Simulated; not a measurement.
# HfB2: response to strain

HfB2 is deformed so: equal xx and yy strain of +2 %. What stress and forces result, by LAPW, PAW and all-electron datasets made for the crystal?

Method: DFT PBEsol, scalar-relativistic.

### 1 The starting structure

Symmetry: P6/mmm, No. 191, hexagonal system. The conventional cell has a = 3.140 Å, b = 3.140 Å, c = 3.480 Å, α = 90.00°, β = 90.00°, γ = 120.00°. Hf (site symmetry 6/mmm) has 12 B at 2.51 Å as nearest neighbours. B (site symmetry -6m2) is surrounded by 3 B at 1.81 Å and 6 Hf at 2.51 Å.

Coordinates:

```
CELL_PARAMETERS angstrom
3.14000 0.00000 0.00000
-1.57000 2.71932 0.00000
0.00000 0.00000 3.48000
ATOMIC_POSITIONS crystal
Hf 0.00000 0.00000 0.00000
B 0.33333 0.66667 0.50000
B 0.66667 0.33333 0.50000
```

Atoms are numbered in the order of the input: Hf1, B2, B3.

### 2 After the deformation

Space group P6/mmm before, P6/mmm after.

### 3 All-electron LAPW

Input file input.yaml:

```yaml
crystal:
  lattice:
    - [3.2028001025, 0.0, 0.0]
    - [-1.6014000513, 2.773706252, 0.0]
    - [0.0, 0.0, 3.48]
  atoms:
    - { symbol: Hf, position: [0.0, 0.0, 0.0] }
    - { symbol: B, position: [0.3333333333, 0.6666666667, 0.5] }
    - { symbol: B, position: [0.6666666667, 0.3333333333, 0.5] }
kpoints:
  mp_grid: { grid: [13, 13, 11] }
  band_path:
    path:
      - [0.0, 0.0, 0.0]
      - [0.5, 0.0, 0.0]
      - [0.3333333333, 0.3333333333, 0.0]
      - [0.0, 0.0, 0.0]
      - [0.0, 0.0, 0.5]
      - [0.5, 0.0, 0.5]
      - [0.3333333333, 0.3333333333, 0.5]
      - [0.0, 0.0, 0.5]
      - [0.5, 0.0, 0.5]
    npoints: 5
scf:
  occupations: { method: fermi_dirac, width: 0.05 }
hamiltonian:
  xc: pbesol
  pseudopotentials: { kind: all_electron, lapw: { basis_error: 0.0005 } }
output:
  forces: true
  stress: true
  eigenvalues: true
```

On the command line:

```
$ dft run input.yaml --threads 1 --pin off --max-ram 6144MiB --backend cpu --events-out ev --progress --plain --runs-dir out
```

Standard output (excerpt; [...] marks lines left out):

```text
LAPW: plane waves up to 8.922 Å⁻¹, error target 5.0e-4 eV per atom; small_component_spin mean_spin; B in spheres of 0.925 Å, 5 of its electrons in bands, Dirac shells []; Hf in spheres of 1.409 Å, 42 of its electrons in bands, Dirac shells []
[...]
Pseudopotentials: kind: all_electron
Pseudopotential: Hf, LAPW, valence charge 42, Koelling and Harmon's equation, gaussian nucleus
Pseudopotential: B, LAPW, valence charge 5, Koelling and Harmon's equation, gaussian nucleus
Functional definition: PBEsol
[...]
Crystal: 3 atoms, lattice volume = 30.915 Å³
Basis set: ecut = 303.2647005728288 eV, 363 PW (Γ), exchange–correlation at level 2
Bands: 32, of which v1, the nominal top of the filled ones, is band 26 counted from 1 (25 counted from 0)
Symmetry: 24 space group operations
Space group: P6/mmm (ITA 191), of the structure as read, at distance tolerance 3.1e-5 Å
k-points: 126 of 1859
[...]
SCF iter   1: F=—  HF=-411477.186328 eV  |F-HF|=—  |Δ(HF+E_count)|=         —  Δρ=6.96e-2  dr2=2.87e0  ethr=5.52e-3  ⟨swp⟩=2.0  Hψ=25008  notcnv=0
[...]
the basis was enlarged: its passes take 278.5 KiB over the memory plan, 1 of 1 planned eigensolver slots
[...]
SCF iter   9: F=-411475.990375 eV  HF=-411475.990375 eV  |F-HF|=5.70e-9  |Δ(HF+E_count)|=   3.15e-8  Δρ=9.99e-6  dr2=2.35e-8  ethr=9.81e-10  ⟨swp⟩=2.0  Hψ=11482  notcnv=0
[...]
NSCF: frozen V_eff on 41 k-points
SCF converged after 9 iterations
Free energy (F): -411475.990375 eV
[...]
E sigma→0 (E₀):  -411475.989409 eV
Entropy (-TS):   -0.001932 eV (-0.644 meV/atom)
Fermi energy:    20.057578 eV
[...]
--- Forces (eV/Å), atoms counted from 1 ---
  atom   1  Hf     0.00000000     0.00000000     0.00000000
  atom   2  B      0.00000000    -0.00000000     0.00000000
  atom   3  B      0.00000000     0.00000000     0.00000000
[...]
--- Stress (GPa, compression-positive) ---
      -15.770831       0.000000       0.000000
        0.000000     -15.770831       0.000000
        0.000000       0.000000      -9.409393
  P = ⅓ Tr σ = -13.6504 GPa (-136.504 kbar)
--- Band table (eV; the first three rows and the last of 126) ---
[...]
```

It took 32 s on 1 thread of Intel Xeon Platinum 8488C (Sapphire Rapids), shared host; peak memory 0.6 GiB.

Read from it: pressure -13.65 GPa; no gap.

### 4 PAW on the default files

Input file input.yaml:

```yaml
crystal:
  lattice:
    - [3.2028001025, 0.0, 0.0]
    - [-1.6014000513, 2.773706252, 0.0]
    - [0.0, 0.0, 3.48]
  atoms:
    - { symbol: Hf, position: [0.0, 0.0, 0.0] }
    - { symbol: B, position: [0.3333333333, 0.6666666667, 0.5] }
    - { symbol: B, position: [0.6666666667, 0.3333333333, 0.5] }
kpoints:
  mp_grid: { grid: [13, 13, 11] }
scf:
  occupations: { method: fermi_dirac, width: 0.05 }
hamiltonian:
  xc: pbesol
  pseudopotentials: { kind: paw }
output:
  forces: true
  stress: true
  eigenvalues: true
  efg: { contact_densities: true }
  write_density: true
  write_potential: true
  elf: true
  volumetric_format: npy
```

On the command line:

```
$ dft run input.yaml --threads 1 --pin off --max-ram 6144MiB --backend cpu --events-out ev --progress --plain --runs-dir out
```

Standard output (excerpt; [...] marks lines left out):

```text
Hf: output.efg is read without spin–orbit coupling, which moves field gradients at and beside such atoms by some per cent and up to a factor of two; PAW files take it under magnetization.noncollinear and magnetization.spin_orbit
[...]
Pseudopotentials: kind: paw
Pseudopotential: Hf, paw, valence charge 26, recommended cutoff 420 eV (normal)
Pseudopotential: B, paw, valence charge 3, recommended cutoff 420 eV (normal)
[... 1 set-up line as earlier in the session ...]
[...]
Crystal: 3 atoms, lattice volume = 30.915 Å³
Basis set: ecut = 420 eV, 575 PW (Γ), exchange–correlation on 48×48×48 points (8 copies of the dense FFT grid, shifted against one another)
Bands: 20, of which v1, the nominal top of the filled ones, is band 16 counted from 1 (15 counted from 0)
[... 2 set-up lines as earlier in the session ...]
k-points: 126 of 1859
[...]
      -15.801136       0.000000       0.000000
        0.000000     -15.801136       0.000000
        0.000000       0.000000      -9.514222
  P = ⅓ Tr σ = -13.7055 GPa (-137.055 kbar)
--- PAW observables at the nuclei: V_zz in 10²¹ V/m², potentials from the cell's mean, atoms counted from 1 ---
  atom   1  Hf V_zz =    +9.646248   η = 0.0000   by run symmetry: allowed
            electrostatic potential = -14183.384915 V   contact ρ = 7519002.606675 e/Å³
  atom   2  B  V_zz =    -0.039799   η = 0.0000   by run symmetry: allowed
            electrostatic potential = -334.851616 V   contact ρ = 481.174333 e/Å³
  atom   3  B  V_zz =    -0.039799   η = 0.0000   by run symmetry: allowed
            electrostatic potential = -334.851616 V   contact ρ = 481.174333 e/Å³
--- Band table (eV; the first three rows and the last of 126) ---
  k-point 0: bands = ["-42.2630", "-11.0962", "-10.6887", "-10.6887", "6.1049", "7.7457", "7.7662", "7.7704", "7.7704", "7.7763", "7.7763", "7.8597", "16.6284", "16.6284", "16.7314", "17.0358", "23.3521", "23.3521", "24.0938", "24.1781"]
[...]
```

It took 7.1 s on 1 thread of Intel Xeon Platinum 8488C (Sapphire Rapids), shared host; peak memory 0.48 GiB.

In short: pressure -13.71 GPa; no gap; Vzz Hf1 9.65 (η = 0.00), B2 -0.04 (η = 0.00) (10²¹ V/m²).

Density in a lattice plane of the grid's cell (edges 3.20 and 3.20 Å, at 0.500 of the third edge), which holds B.

Ten even steps from ' ' (0.16 e/Å³) to '@' (0.75 e/Å³):
```
        ..::--==**##%%@@@@%%##++==--::..        
    ....::--==**##%%@@@@@@%%**++==::....        
  ....::--==**##%%@@@@@@@@%%**++--::....        
..::::--==**##%%%%%%%%%%%%##**++--::::..........
::--==++**######**++**##%%##**++==--::::::..::::
--==++##%%%%##==::--++##%%%%**++==------::::----
++**##%%@@##++::::--**%%@@%%##**++============++
##%%%%@@@@%%++==++**@@@@@@%%####****************
%%%%@@@@@@%%##**##@@@@@@@@%%%%%%%%########%%%%%%
%%@@@@@@@@%%%%%%%%@@@@@@@@@@@@@@%%%%%%%%@@@@@@@@
%%%%%%%%########%%%%%%%%@@@@@@@@##**##%%@@@@@@%%
##****************####%%@@@@@@**++==++%%@@@@%%%%
++++============++**##%%@@%%**--::::++##@@%%##**
------::::------==++**%%%%##++--::==##%%%%##++==
::::::..::::::--==++**##%%##**++**######**++==--
............::::--++**##%%%%%%%%%%%%##**==--::::
          ....::--++**%%@@@@@@@@%%##**==--::....
          ....::==++**%%@@@@@@%%##**==--::....  
          ..::--==++##%%@@@@%%##**==--::..      
        ....::--++**##%%%%%%##**++--::....      
```
Columns run along the first of these edges and rows up along the second, over one cell in 24 and 20 even steps from the bottom left corner. Atoms in the plane (fractional): B at (0.33, 0.67), B at (0.67, 0.33).

ELF in the same plane.

Ten even steps from ' ' (0.00) to '@' (0.85):
```
::::::--==++**##%%@@@@@@@@@@@@%%##**++==--::::::
::----==++**####%%%%%%%%%%%%%%##**++++==--::::::
--====++**********++++************++++==--------
==++++******++==--::::--==++********++==========
++****##**==--..      ..--++**##****++++++==++++
########++--..        ..--**########****++++****
%%%%%%##++::          --**%%%%%%%%####******##%%
@@@@%%##==::      ..--**%%@@@@@@%%##******##%%%%
@@@@%%##==::....::==**%%@@@@@@%%##**++++**##%%@@
@@@@%%##++==----++##%%@@@@@@%%##++----==++##%%@@
@@@@%%##**++++**##%%@@@@@@%%**==::....::==##%%@@
@@%%%%##******##%%@@@@@@%%**--..      ::==##%%@@
%%%%##******####%%%%%%%%**--          ::++##%%%%
##****++++****########**--..        ..--++######
++++++==++++++****##**++--..      ..--==**##****
============++********++==--::::--==++******++++
----------==++++************++++**********++====
::::::::--==++++**##%%%%%%%%%%%%%%####**++==----
::::::::--==++**##%%@@@@@@@@@@@@%%##**++==--::::
::::::----==++##%%@@@@@@@@@@@@@@%%##++==----::::
```
Columns run along the first of these edges and rows up along the second, over one cell in 24 and 20 even steps from the bottom left corner. Atoms in the plane (fractional): B at (0.33, 0.67), B at (0.67, 0.33).

Both are smooth fields of the valence electrons: close to the nuclei they are not physical.

Outside the cores ELF peaks at 0.85 on the B–B line, 0.9 Å from B.

### 5 All-electron PAW on datasets made for the crystal

Changes to input.yaml since step 4:

```diff
@@ -15,3 +15,3 @@
   xc: pbesol
-  pseudopotentials: { kind: paw }
+  pseudopotentials: { kind: all_electron, datasets: crystal }
 output:
@@ -21,5 +21 @@
   efg: { contact_densities: true }
-  write_density: true
-  write_potential: true
-  elf: true
-  volumetric_format: npy
```

On the command line:

```
$ dft run input.yaml --threads 1 --pin off --max-ram 6144MiB --backend cpu --events-out ev --progress --plain --runs-dir out
```

Standard output (excerpt; [...] marks lines left out):

```text
[...]
Hf: output.efg is read without spin–orbit coupling, which moves field gradients at and beside such atoms by some per cent and up to a factor of two; PAW files take it under magnetization.noncollinear and magnetization.spin_orbit
[...]
[... 1 set-up line as earlier in the session ...]
Pseudopotential: Hf, paw, valence charge 26, recommended cutoff 400 eV (normal), Koelling and Harmon's equation, gaussian nucleus
Pseudopotential: B, paw, valence charge 3, recommended cutoff 400 eV (normal), Koelling and Harmon's equation, gaussian nucleus
[... 1 set-up line as earlier in the session ...]
[...]
Crystal: 3 atoms, lattice volume = 30.915 Å³
Basis set: ecut = 400 eV, 563 PW (Γ), exchange–correlation on 48×48×48 points (8 copies of the dense FFT grid, shifted against one another)
Bands: 20, of which v1, the nominal top of the filled ones, is band 16 counted from 1 (15 counted from 0)
[... 1 set-up line as earlier in the session ...]
[...]
      -15.772333       0.000000       0.000000
        0.000000     -15.772333       0.000000
        0.000000       0.000000      -9.409247
  P = ⅓ Tr σ = -13.6513 GPa (-136.513 kbar)
--- PAW observables at the nuclei: V_zz in 10²¹ V/m², potentials from the cell's mean, atoms counted from 1 ---
  atom   1  Hf V_zz =   +10.083832   η = 0.0000   by run symmetry: allowed
            electrostatic potential = -14180.704371 V   contact ρ = 7515489.712999 e/Å³
  atom   2  B  V_zz =    -0.015070   η = 0.0000   by run symmetry: allowed
            electrostatic potential = -334.155535 V   contact ρ = 481.197615 e/Å³
  atom   3  B  V_zz =    -0.015070   η = 0.0000   by run symmetry: allowed
            electrostatic potential = -334.155535 V   contact ρ = 481.197615 e/Å³
--- Band table (eV; the first three rows and the last of 126) ---
  k-point 0: bands = ["-41.8885", "-10.7168", "-10.3135", "-10.3135", "6.4814", "8.1208", "8.1369", "8.1450", "8.1450", "8.1497", "8.1497", "8.2303", "17.0015", "17.0015", "17.1076", "17.4121", "23.7306", "23.7306"]
[...]
```

It took 26 s on 1 thread of Intel Xeon Platinum 8488C (Sapphire Rapids), shared host; peak memory 0.75 GiB.

Read from it: pressure -13.65 GPa; no gap; Vzz Hf1 10.08 (η = 0.00), B2 -0.02 (η = 0.00) (10²¹ V/m²).

### 6 Stress and forces compared

Stress (GPa, compression positive):

```tsv
method	xx	yy	zz	yz	xz	xy
LAPW	-15.77	-15.77	-9.41	0.00	0.00	0.00
PAW	-15.80	-15.80	-9.51	0.00	0.00	0.00
crystal datasets	-15.77	-15.77	-9.41	0.00	0.00	0.00
```

| method | pressure (GPa) | Vzz Hf1 (10²¹ V/m²) | Vzz B2 (10²¹ V/m²) | SCF cycles, all passes |
| --- | --- | --- | --- | --- |
| LAPW | -13.65 | – | – | 9 |
| PAW | -13.71 | 9.65 | -0.04 | 6 |
| crystal datasets | -13.65 | 10.08 | -0.02 | 11 |

### 7 Outcome

| quantity | value |
| --- | --- |
| pressure | LAPW -13.65, PAW -13.71, crystal datasets -13.65 GPa |
| largest shear or deviatoric stress (LAPW) | 4.24 GPa |

In words: The largest part of the stress beyond the pressure is 4.24 GPa in size, in the zz component; the atoms are carried along and not relaxed. No run of the undeformed cell stands beside it, so the pressure holds what the given cell had before the change. PAW: stress within 0.10 GPa of LAPW. Crystal datasets: stress within 0.01 GPa of LAPW. Spin-orbit coupling is left out, though the cell holds Hf; in elements this heavy it can shift bands and gaps by tenths of an eV.
